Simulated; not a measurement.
# CuAu: densities and their differences

For CuAu at its listed geometry, this session asks how the density differs from that of free atoms, which states sit where, how charge passes between sublattices, how the density follows a moved atom, where an added electron goes and where a hole goes.

Computed with an electronic-structure code (DFT PBE, scalar-relativistic, plane waves, PAW, unless a step's input says otherwise).

### 1 The structure to begin with

The structure is tetragonal, space group P4/mmm (No. 123). Conventional cell: a = 2.811 Å, b = 2.811 Å, c = 3.685 Å, α = 90.00°, β = 90.00°, γ = 90.00°. Around Cu (site symmetry 4/mmm) lie 8 Au at 2.71 Å and 4 Cu at 2.81 Å. Au (site symmetry 4/mmm) is surrounded by 8 Cu at 2.71 Å and 4 Au at 2.81 Å.

As a file:

```xyz
2
Lattice="2.8107 0.0000 0.0000 0.0000 2.8107 0.0000 0.0000 0.0000 3.6850" Properties=species:S:1:pos:R:3 pbc="T T T"
Cu    1.4054    1.4054    1.8425
Au    0.0000    0.0000    0.0000
```

The structure comes from the Crystallography Open Database.

### 2 Ground state at the listed geometry

input.yaml

```yaml
crystal:
  lattice:
    - [2.8107494552, 0.0, 0.0]
    - [0.0, 2.8107494552, 0.0]
    - [0.0, 0.0, 3.685]
  atoms:
    - { symbol: Cu, position: [0.5, 0.5, 0.5] }
    - { symbol: Au, position: [0.0, 0.0, 0.0] }
basis:
  ecutwfc: 420
  fft_grid_basis: typed
kpoints:
  mp_grid: { grid: [12, 12, 10] }
hamiltonian:
  xc: pbe
scf:
  occupations: { method: gaussian, width: 0.05 }
output:
  forces: true
  stress: true
  eigenvalues: true
  bader: true
  write_density: true
  volumetric_format: npy
  elf: true
```

Launch:

```
dft run input.yaml --threads 1 --pin off --max-ram 2560MiB --backend cpu --events-out ev --progress --plain --runs-dir out
```

Output, cut to the lines that bear on the results:

```text
Warning: RAYON_NUM_THREADS=1 ignored (pool sized by the plan → 1); use --threads N
[...]
Pseudopotentials: kind: paw
Pseudopotential: Cu, paw, valence charge 19, recommended cutoff 420 eV (normal), Cu.paw
Pseudopotential: Au, paw, valence charge 19, recommended cutoff 420 eV (normal), Au.paw
Functional definition: PBE
[...]
Crystal: 2 atoms, lattice volume = 29.113 Å³
Basis set: ecut = 420 eV, 553 PW (Γ), exchange–correlation on 40×40×50 points (8 copies of the dense FFT grid, shifted against one another)
Bands: 23, of which v1, the nominal top of the filled ones, is band 19 counted from 1 (18 counted from 0)
Symmetry: 16 space group operations
Space group: P4/mmm (ITA 123), of the structure as read, at distance tolerance 3.1e-5 Å
k-points: 168 of 1440
[...]
SCF iter   1: F=—  HF=-19774.590307 eV  |F-HF|=—  |Δ(HF+E_count)|=         —  Δρ=2.53e-3  dr2=1.66e-3  ethr=1.77e-3  ⟨swp⟩=5.6  Hψ=14891  notcnv=0
[...]
SCF iter   6: F=-19774.590718 eV  HF=-19774.590718 eV  |F-HF|=5.82e-11  |Δ(HF+E_count)|=   5.50e-8  Δρ=1.52e-6  dr2=2.95e-10  ethr=6.44e-11  ⟨swp⟩=2.6  Hψ=13294  notcnv=0
[...]
SCF converged after 6 iterations
Free energy (F): -19774.590718 eV
[...]
E sigma→0 (E₀):  -19774.590329 eV
Entropy (-TS):   -0.000778 eV (-0.389 meV/atom)
Fermi energy:    18.985957 eV
[...]
--- Forces (eV/Å), atoms counted from 1 ---
  atom   1  Cu     0.00000000    -0.00000000    -0.00000000
  atom   2  Au    -0.00000000     0.00000000     0.00000000
[...]
--- Stress (GPa, compression-positive) ---
        5.481347      -0.000000      -0.000000
       -0.000000       5.481347      -0.000000
       -0.000000      -0.000000       3.200606
  P = ⅓ Tr σ = 4.7211 GPa (47.211 kbar)
--- Band table (eV; the first three rows and the last of 168) ---
  k-point 0: bands = ["-93.2896", "-86.8473", "-50.6852", "-50.6639", "-50.6639", "-38.2751", "-38.2134", "-38.2134", "9.1887", "12.3856", "12.5315", "14.9285", "14.9285", "15.9989", "16.1635", "16.8505", "17.3079", "17.5274", "17.5274", "21.0600", "27.0040", "28.9858", "28.9858"]
[...]
--- Bader charges: 2 sites ---
  site symbol  charge [e]  shift [e]
     0     Cu      0.3192     0.0033
     1     Au     -0.3192     0.0033
  estimated error of the sums over rays = 3.6e-4 e
```

Run time: 15 s. Hardware: 1 thread of Intel Xeon 6975P-C (Granite Rapids), shared host; peak memory 0.44 GiB.

### 3 Density, ELF and deformation density

Density in a lattice plane of the grid's cell (edges 2.81 and 3.69 Å, at 0.000 of the third edge), which holds Au.

Ten even steps from '0' (0.12 e/Å³) to '9' (15.01 e/Å³):
```
886431000000013468
665321000000012356
433210000000001233
211000000000000011
000000000000000000
000000000000000000
000000000000000000
000000000000000000
000000000000000000
000000000000000000
000000000000000000
000000000000000000
000000000000000000
000000000000000000
000000000000000000
211000000000000011
433210000000001233
665321000000012356
886431000000013468
997531000000013579
```
Columns run along the first of these edges and rows up along the second, over one cell in 18 and 20 even steps from the bottom left corner. Atoms in the plane (fractional): Au at (0.00, 0.00).

ELF in the same plane.

Ten even steps from ' ' (0.16) to '@' (0.79):
```
@@%%##**++==--..........--==++**##%%
####****++--::..........::--++****##
******++==--::..........::--==++****
++++====--::..............::--====++
------::::..................::::----
::::..............................::
................      ..............
                                    
                                    
                                    
                                    
                                    
................      ..............
::::..............................::
------::::..................::::----
++++====--::..............::--====++
******++==--::..........::--==++****
####****++--::..........::--++****##
@@%%##**++==--..........--==++**##%%
@@@@%%##**==--..........--==**##%%@@
```
Columns run along the first of these edges and rows up along the second, over one cell in 18 and 20 even steps from the bottom left corner. Atoms in the plane (fractional): Au at (0.00, 0.00).

Both are smooth fields of the valence electrons: close to the nuclei they are not physical.

The reference for the deformation density is the superposition of neutral spherical atoms (taken from a run stopped after its first cycle, not shown).

Deformation density: the crystal less neutral atoms. These are valence pseudo-densities (PAW): inside the atomic spheres they are not the true ones.

Deformation density in a lattice plane of the grid's cell (edges 2.81 and 3.69 Å, at 0.000 of the third edge), which holds Au.

Ten even steps from '0' (-136.96 × 10⁻³ e/Å³) to '9' (43.30 × 10⁻³ e/Å³):
```
764102579997520146
652003689998630025
431125789998752113
433457899999875433
556778999999987765
777889999999998877
888899999999999888
888899999999999888
888899999999999888
888888999899988888
888899999999999888
888899999999999888
888899999999999888
777889999999998877
556778999999987765
433457899999875433
431125789998752113
652003689998630025
764102579997520146
676201479997410267
```
Columns run along the first of these edges and rows up along the second, over one cell in 18 and 20 even steps from the bottom left corner. Atoms in the plane (fractional): Au at (0.00, 0.00).

**Describe the bonding charge.**

- Au–Cu (2.71 Å): Δρ is +0.04 e/Å³ at the midpoint.
- Cu–Cu (2.81 Å): Δρ is +0.03 e/Å³ at the midpoint.
- Au–Au (2.81 Å): Δρ is +0.04 e/Å³ at the midpoint.
- Outside the cores the largest gain is 0.04 e/Å³, 1.5 Å from a Au nucleus, and the largest loss 0.07 e/Å³, at the edge of the Au core regions.
- In all about 0.25 e an atom is rearranged against the free atoms.
- Bader charges: Cu +0.32 and Au −0.32 e.

**Does the calculation give a gap?**

It is metallic at this level of theory.

### 4 Densities by energy window

The windows are set from the levels of the base run, in eV from its Fermi level.

Edit input.yaml of step 2 so:

```diff
@@ -17,9 +17,26 @@
   occupations: { method: gaussian, width: 0.05 }
+  n_extra_bands: 6
 output:
   forces: true
-  stress: true
+  stress: false
   eigenvalues: true
-  bader: true
-  write_density: true
+  bader: false
+  write_density: false
   volumetric_format: npy
-  elf: true
+  band_densities:
+    - { e_range: [-0.25, 0.25] }
+    - { e_range: [-1.2, 0.0] }
+    - { e_range: [0.0, 1.2] }
+    - { e_range: [-9.82, -6.53] }
+    - { e_range: [-6.53, -3.27] }
+  dos:
+    e_range: [-30, 8]
+    de: 0.02
+    method: { smearing: { sigma: 0.03, scheme: gaussian } }
+    projected: { site_lists: { Au: [Au], Cu: [Cu] } }
+checkpoint:
+  read: start.run
+  write: ck
+  compress: false
+  write_wavefunctions: false
+  write_every: 100000
```

Launch:

```
dft run input.yaml --threads 1 --pin off --max-ram 2560MiB --backend cpu --events-out ev --progress --plain --runs-dir out
```

Output, cut to the lines that bear on the results:

```text
Warning: RAYON_NUM_THREADS=1 ignored (pool sized by the plan → 1); use --threads N
scf.n_extra_bands = 6 over 19 filled bands (N_el = 38.0): the run solves 25 bands
[...]
[... 4 set-up lines as earlier in the session ...]
[...]
Crystal: 2 atoms, lattice volume = 29.113 Å³
Basis set: ecut = 420 eV, 553 PW (Γ), exchange–correlation on 40×40×50 points (8 copies of the dense FFT grid, shifted against one another)
Bands: 25, of which v1, the nominal top of the filled ones, is band 19 counted from 1 (18 counted from 0)
[... 2 set-up lines as earlier in the session ...]
k-points: 168 of 1440
[...]
SCF converged after 2 iterations
Free energy (F): -19774.590718 eV
[...]
E sigma→0 (E₀):  -19774.590329 eV
Entropy (-TS):   -0.000778 eV (-0.389 meV/atom)
Fermi energy:    18.985959 eV
[...]
--- Forces (eV/Å), atoms counted from 1 ---
  atom   1  Cu     0.00000000    -0.00000000    -0.00000000
  atom   2  Au     0.00000000     0.00000000     0.00000000
[...]
--- Band table (eV; the first three rows and the last of 168) ---
[... band rows left out ...]
[...]
--- Band densities, each state counted as filled ---
  window                                       electrons  max residual (eV)  cut levels
  e_range: [-0.25, 0.25]                        0.294444             3.7e-5           0
  e_range: [-1.2, 0]                            0.719444             2.4e-6           0
  e_range: [0, 1.2]                             0.686111             9.2e-5           0
  e_range: [-9.82, -6.53]                       1.456944             2.0e-6           0
  e_range: [-6.53, -3.27]                       9.666667             2.3e-6           0
```

It took 3.2 s on 1 thread of Intel Xeon 6975P-C (Granite Rapids), shared host; peak memory 0.44 GiB.

| window (eV from the Fermi level) | what it holds | electrons a cell | main Löwdin character |
| --- | --- | --- | --- |
| −9.8 to −6.5 eV | the lower third of the occupied valence band | 1.46 | Au 5d (40 %), Au 6s (35 %) and Cu 4s (20 %) |
| −6.5 to −3.3 eV | the middle third of the occupied valence band | 9.67 | Au 5d (75 %) and Cu 3d (15 %) |
| −1.2 to 0.0 eV | the filled states just under the Fermi level | 0.72 | Cu 3d (40 %), Cu 4s (20 %) and Au 6s (20 %) |
| −0.25 to +0.25 eV | the states at the Fermi level | 0.29 | Au 6s (30 %), Au 5d (25 %) and Cu 4s (20 %) |
| 0.0 to +1.2 eV | the empty states just over the Fermi level | 0.69 | Au 6s (35 %), Cu 4s (30 %) and Au 5d (20 %) |

Density of the states at the Fermi level, scaled to one electron a cell, in a lattice plane of the grid's cell (edges 2.81 and 3.69 Å, at 0.000 of the third edge), which holds Au.

Ten even steps from '0' (11.15 × 10⁻³ per Å³) to '9' (291.26 × 10⁻³ per Å³):
```
876653100000135667
654332100000123345
442211000000011224
221100000000000112
000000000000000000
000000000000000000
000000000000000000
000000000000000000
000000000000000000
000000000000000000
000000000000000000
000000000000000000
000000000000000000
000000000000000000
000000000000000000
221100000000000112
442211000000011224
654332100000123345
876653100000135667
987764200000246778
```
Columns run along the first of these edges and rows up along the second, over one cell in 18 and 20 even steps from the bottom left corner. Atoms in the plane (fractional): Au at (0.00, 0.00).

Projected on a minimal set of atomic orbitals (Löwdin), they are Au 6s (30 %), Au 5d (25 %) and Cu 4s (20 %). In space (atomic cells sized by Bader volumes) the density divides as Au about 60 % and Cu about 40 %. 

### 5 The crystal without its Cu atoms

The atoms left keep their places in the same cell.

Edit input.yaml of step 2 so:

```diff
@@ -6,3 +6,2 @@
   atoms:
-    - { symbol: Cu, position: [0.5, 0.5, 0.5] }
     - { symbol: Au, position: [0.0, 0.0, 0.0] }
@@ -16,3 +15,3 @@
 scf:
-  occupations: { method: gaussian, width: 0.05 }
+  occupations: { method: gaussian, width: 0.1 }
 output:
@@ -24,2 +23 @@
   volumetric_format: npy
-  elf: true
```

Launch:

```
dft run input.yaml --threads 1 --pin off --max-ram 2560MiB --backend cpu --events-out ev --progress --plain --runs-dir out
```

Output, cut to the lines that bear on the results:

```text
Warning: RAYON_NUM_THREADS=1 ignored (pool sized by the plan → 1); use --threads N
[...]
[... 3 set-up lines as earlier in the session ...]
[...]
Crystal: 1 atoms, lattice volume = 29.113 Å³
Basis set: ecut = 420 eV, 553 PW (Γ), exchange–correlation on 40×40×50 points (8 copies of the dense FFT grid, shifted against one another)
Bands: 14, of which v1, the nominal top of the filled ones, is band 10 counted from 1 (9 counted from 0)
[... 2 set-up lines as earlier in the session ...]
k-points: 168 of 1440
[...]
SCF iter   1: F=—  HF=-13148.727326 eV  |F-HF|=—  |Δ(HF+E_count)|=         —  Δρ=3.54e-3  dr2=2.98e-3  ethr=1.77e-3  ⟨swp⟩=5.4  Hψ=12099  notcnv=0
[...]
SCF iter   6: F=-13148.727582 eV  HF=-13148.727582 eV  |F-HF|=4.20e-10  |Δ(HF+E_count)|=   1.31e-7  Δρ=1.54e-6  dr2=5.26e-10  ethr=1.83e-10  ⟨swp⟩=4.1  Hψ=9427  notcnv=0
[...]
SCF converged after 6 iterations
Free energy (F): -13148.727582 eV
[...]
E sigma→0 (E₀):  -13148.726404 eV
Entropy (-TS):   -0.002357 eV (-2.357 meV/atom)
Fermi energy:    9.038719 eV
[...]
--- Forces (eV/Å), atoms counted from 1 ---
  atom   1  Au    -0.00000000     0.00000000    -0.00000000
[...]
--- Stress (GPa, compression-positive) ---
       -9.438496      -0.000000      -0.000000
       -0.000000      -9.438496      -0.000000
       -0.000000      -0.000000      -3.438108
  P = ⅓ Tr σ = -7.4384 GPa (-74.384 kbar)
--- Band table (eV; the first three rows and the last of 168) ---
  k-point 0: bands = ["-94.8624", "-46.3225", "-46.3225", "-46.1520", "3.2516", "4.4794", "5.8398", "7.7234", "7.7234", "8.1357", "16.2043", "20.9679", "24.1842", "24.1842"]
[...]
--- Bader charges: 1 site ---
  site symbol  charge [e]  shift [e]
     0     Au      0.0000     0.0000
  estimated error of the sums over rays = 1.6e-6 e
```

Run time: 3.6 s. Hardware: 1 thread of Intel Xeon 6975P-C (Granite Rapids), shared host; peak memory 0.38 GiB.

### 6 The Cu sublattice alone

The atoms left keep their places in the same cell.

Edit input.yaml of step 2 so:

```diff
@@ -7,3 +7,2 @@
     - { symbol: Cu, position: [0.5, 0.5, 0.5] }
-    - { symbol: Au, position: [0.0, 0.0, 0.0] }
 basis:
@@ -16,3 +15,3 @@
 scf:
-  occupations: { method: gaussian, width: 0.05 }
+  occupations: { method: gaussian, width: 0.1 }
 output:
@@ -24,2 +23 @@
   volumetric_format: npy
-  elf: true
```

Launch:

```
dft run input.yaml --threads 1 --pin off --max-ram 2560MiB --backend cpu --events-out ev --progress --plain --runs-dir out
```

Output, cut to the lines that bear on the results:

```text
Warning: RAYON_NUM_THREADS=1 ignored (pool sized by the plan → 1); use --threads N
[...]
[... 3 set-up lines as earlier in the session ...]
[...]
Crystal: 1 atoms, lattice volume = 29.113 Å³
Basis set: ecut = 420 eV, 553 PW (Γ), exchange–correlation on 40×40×50 points (8 copies of the dense FFT grid, shifted against one another)
Bands: 14, of which v1, the nominal top of the filled ones, is band 10 counted from 1 (9 counted from 0)
[... 2 set-up lines as earlier in the session ...]
k-points: 168 of 1440
[...]
SCF iter   1: F=—  HF=-6623.683085 eV  |F-HF|=—  |Δ(HF+E_count)|=         —  Δρ=1.95e-3  dr2=7.41e-4  ethr=1.77e-3  ⟨swp⟩=5.5  Hψ=11486  notcnv=0
[...]
SCF iter   6: F=-6623.682931 eV  HF=-6623.682931 eV  |F-HF|=5.20e-9  |Δ(HF+E_count)|=   4.09e-7  Δρ=4.89e-6  dr2=5.58e-9  ethr=5.26e-10  ⟨swp⟩=5.7  Hψ=10484  notcnv=0
[...]
SCF converged after 6 iterations
Free energy (F): -6623.682931 eV
[...]
E sigma→0 (E₀):  -6623.682031 eV
Entropy (-TS):   -0.001799 eV (-1.799 meV/atom)
Fermi energy:    3.862072 eV
[...]
--- Forces (eV/Å), atoms counted from 1 ---
  atom   1  Cu     0.00000000    -0.00000000    -0.00000000
[...]
--- Stress (GPa, compression-positive) ---
      -12.618456      -0.000000      -0.000000
       -0.000000     -12.618456      -0.000000
       -0.000000      -0.000000      -4.326303
  P = ⅓ Tr σ = -9.8544 GPa (-98.544 kbar)
--- Band table (eV; the first three rows and the last of 168) ---
  k-point 0: bands = ["-107.1680", "-64.6136", "-64.6136", "-64.4693", "-0.4648", "1.8896", "2.2994", "3.0104", "3.0104", "3.0886", "10.4264", "13.5182", "18.1023", "18.1023"]
[...]
--- Bader charges: 1 site ---
  site symbol  charge [e]  shift [e]
     0     Cu      0.0000     0.0000
  estimated error of the sums over rays = 9.9e-7 e
```

Wall time 3.3 s (1 thread of Intel Xeon 6975P-C (Granite Rapids), shared host); peak memory 0.38 GiB.

### 7 Moving Cu1 by 0.15 Å

The shift is (0.000, 0.000, 0.150) Å; all periodic copies of the atom move with it.

Edit input.yaml of step 2 so:

```diff
@@ -6,3 +6,3 @@
   atoms:
-    - { symbol: Cu, position: [0.5, 0.5, 0.5] }
+    - { symbol: Cu, position: [0.5, 0.5, 0.5407055631] }
     - { symbol: Au, position: [0.0, 0.0, 0.0] }
@@ -24,2 +24 @@
   volumetric_format: npy
-  elf: true
```

Launch:

```
dft run input.yaml --threads 1 --pin off --max-ram 2560MiB --backend cpu --events-out ev --progress --plain --runs-dir out
```

Output, cut to the lines that bear on the results:

```text
Warning: RAYON_NUM_THREADS=1 ignored (pool sized by the plan → 1); use --threads N
[...]
[... 4 set-up lines as earlier in the session ...]
[...]
Crystal: 2 atoms, lattice volume = 29.113 Å³
Basis set: ecut = 420 eV, 553 PW (Γ), exchange–correlation on 40×40×50 points (8 copies of the dense FFT grid, shifted against one another)
Bands: 23, of which v1, the nominal top of the filled ones, is band 19 counted from 1 (18 counted from 0)
Symmetry: 8 space group operations
Space group: P4mm (ITA 99), of the structure as read, at distance tolerance 3.1e-5 Å
k-points: 168 of 1440 (time reversal used)
[...]
SCF iter   1: F=—  HF=-19774.510542 eV  |F-HF|=—  |Δ(HF+E_count)|=         —  Δρ=2.48e-3  dr2=1.56e-3  ethr=1.77e-3  ⟨swp⟩=5.5  Hψ=14814  notcnv=0
[...]
SCF iter   7: F=-19774.510965 eV  HF=-19774.510965 eV  |F-HF|=3.09e-9  |Δ(HF+E_count)|=   1.19e-8  Δρ=5.68e-6  dr2=9.68e-9  ethr=2.63e-10  ⟨swp⟩=4.0  Hψ=12520  notcnv=0
[...]
SCF converged after 7 iterations
Free energy (F): -19774.510965 eV
[...]
E sigma→0 (E₀):  -19774.510609 eV
Entropy (-TS):   -0.000712 eV (-0.356 meV/atom)
Fermi energy:    18.992881 eV
[...]
--- Forces (eV/Å), atoms counted from 1 ---
  atom   1  Cu    -0.00000000    -0.00000000    -1.06990946
  atom   2  Au     0.00000000     0.00000000     1.06993955
[...]
--- Stress (GPa, compression-positive) ---
        7.689671      -0.000000       0.000000
       -0.000000       7.689671      -0.000000
        0.000000      -0.000000       4.772721
  P = ⅓ Tr σ = 6.7174 GPa (67.174 kbar)
--- Band table (eV; the first three rows and the last of 168) ---
[... band rows left out ...]
[...]
--- Bader charges: 2 sites ---
  site symbol  charge [e]  shift [e]
     0     Cu      0.3185     0.0033
     1     Au     -0.3185     0.0033
  estimated error of the sums over rays = 2.4e-4 e
```

Wall time 13 s (1 thread of Intel Xeon 6975P-C (Granite Rapids), shared host); peak memory 0.45 GiB.

Change of the density less the rigid motion of the neutral atom's own density.

About 0.08 e is rearranged in the cell. 

The force on it changes by 1.07 eV/Å along the move, against it: a stiffness of about 7.1 eV/Å² for this sublattice shift.

[end of part 1 of 2]
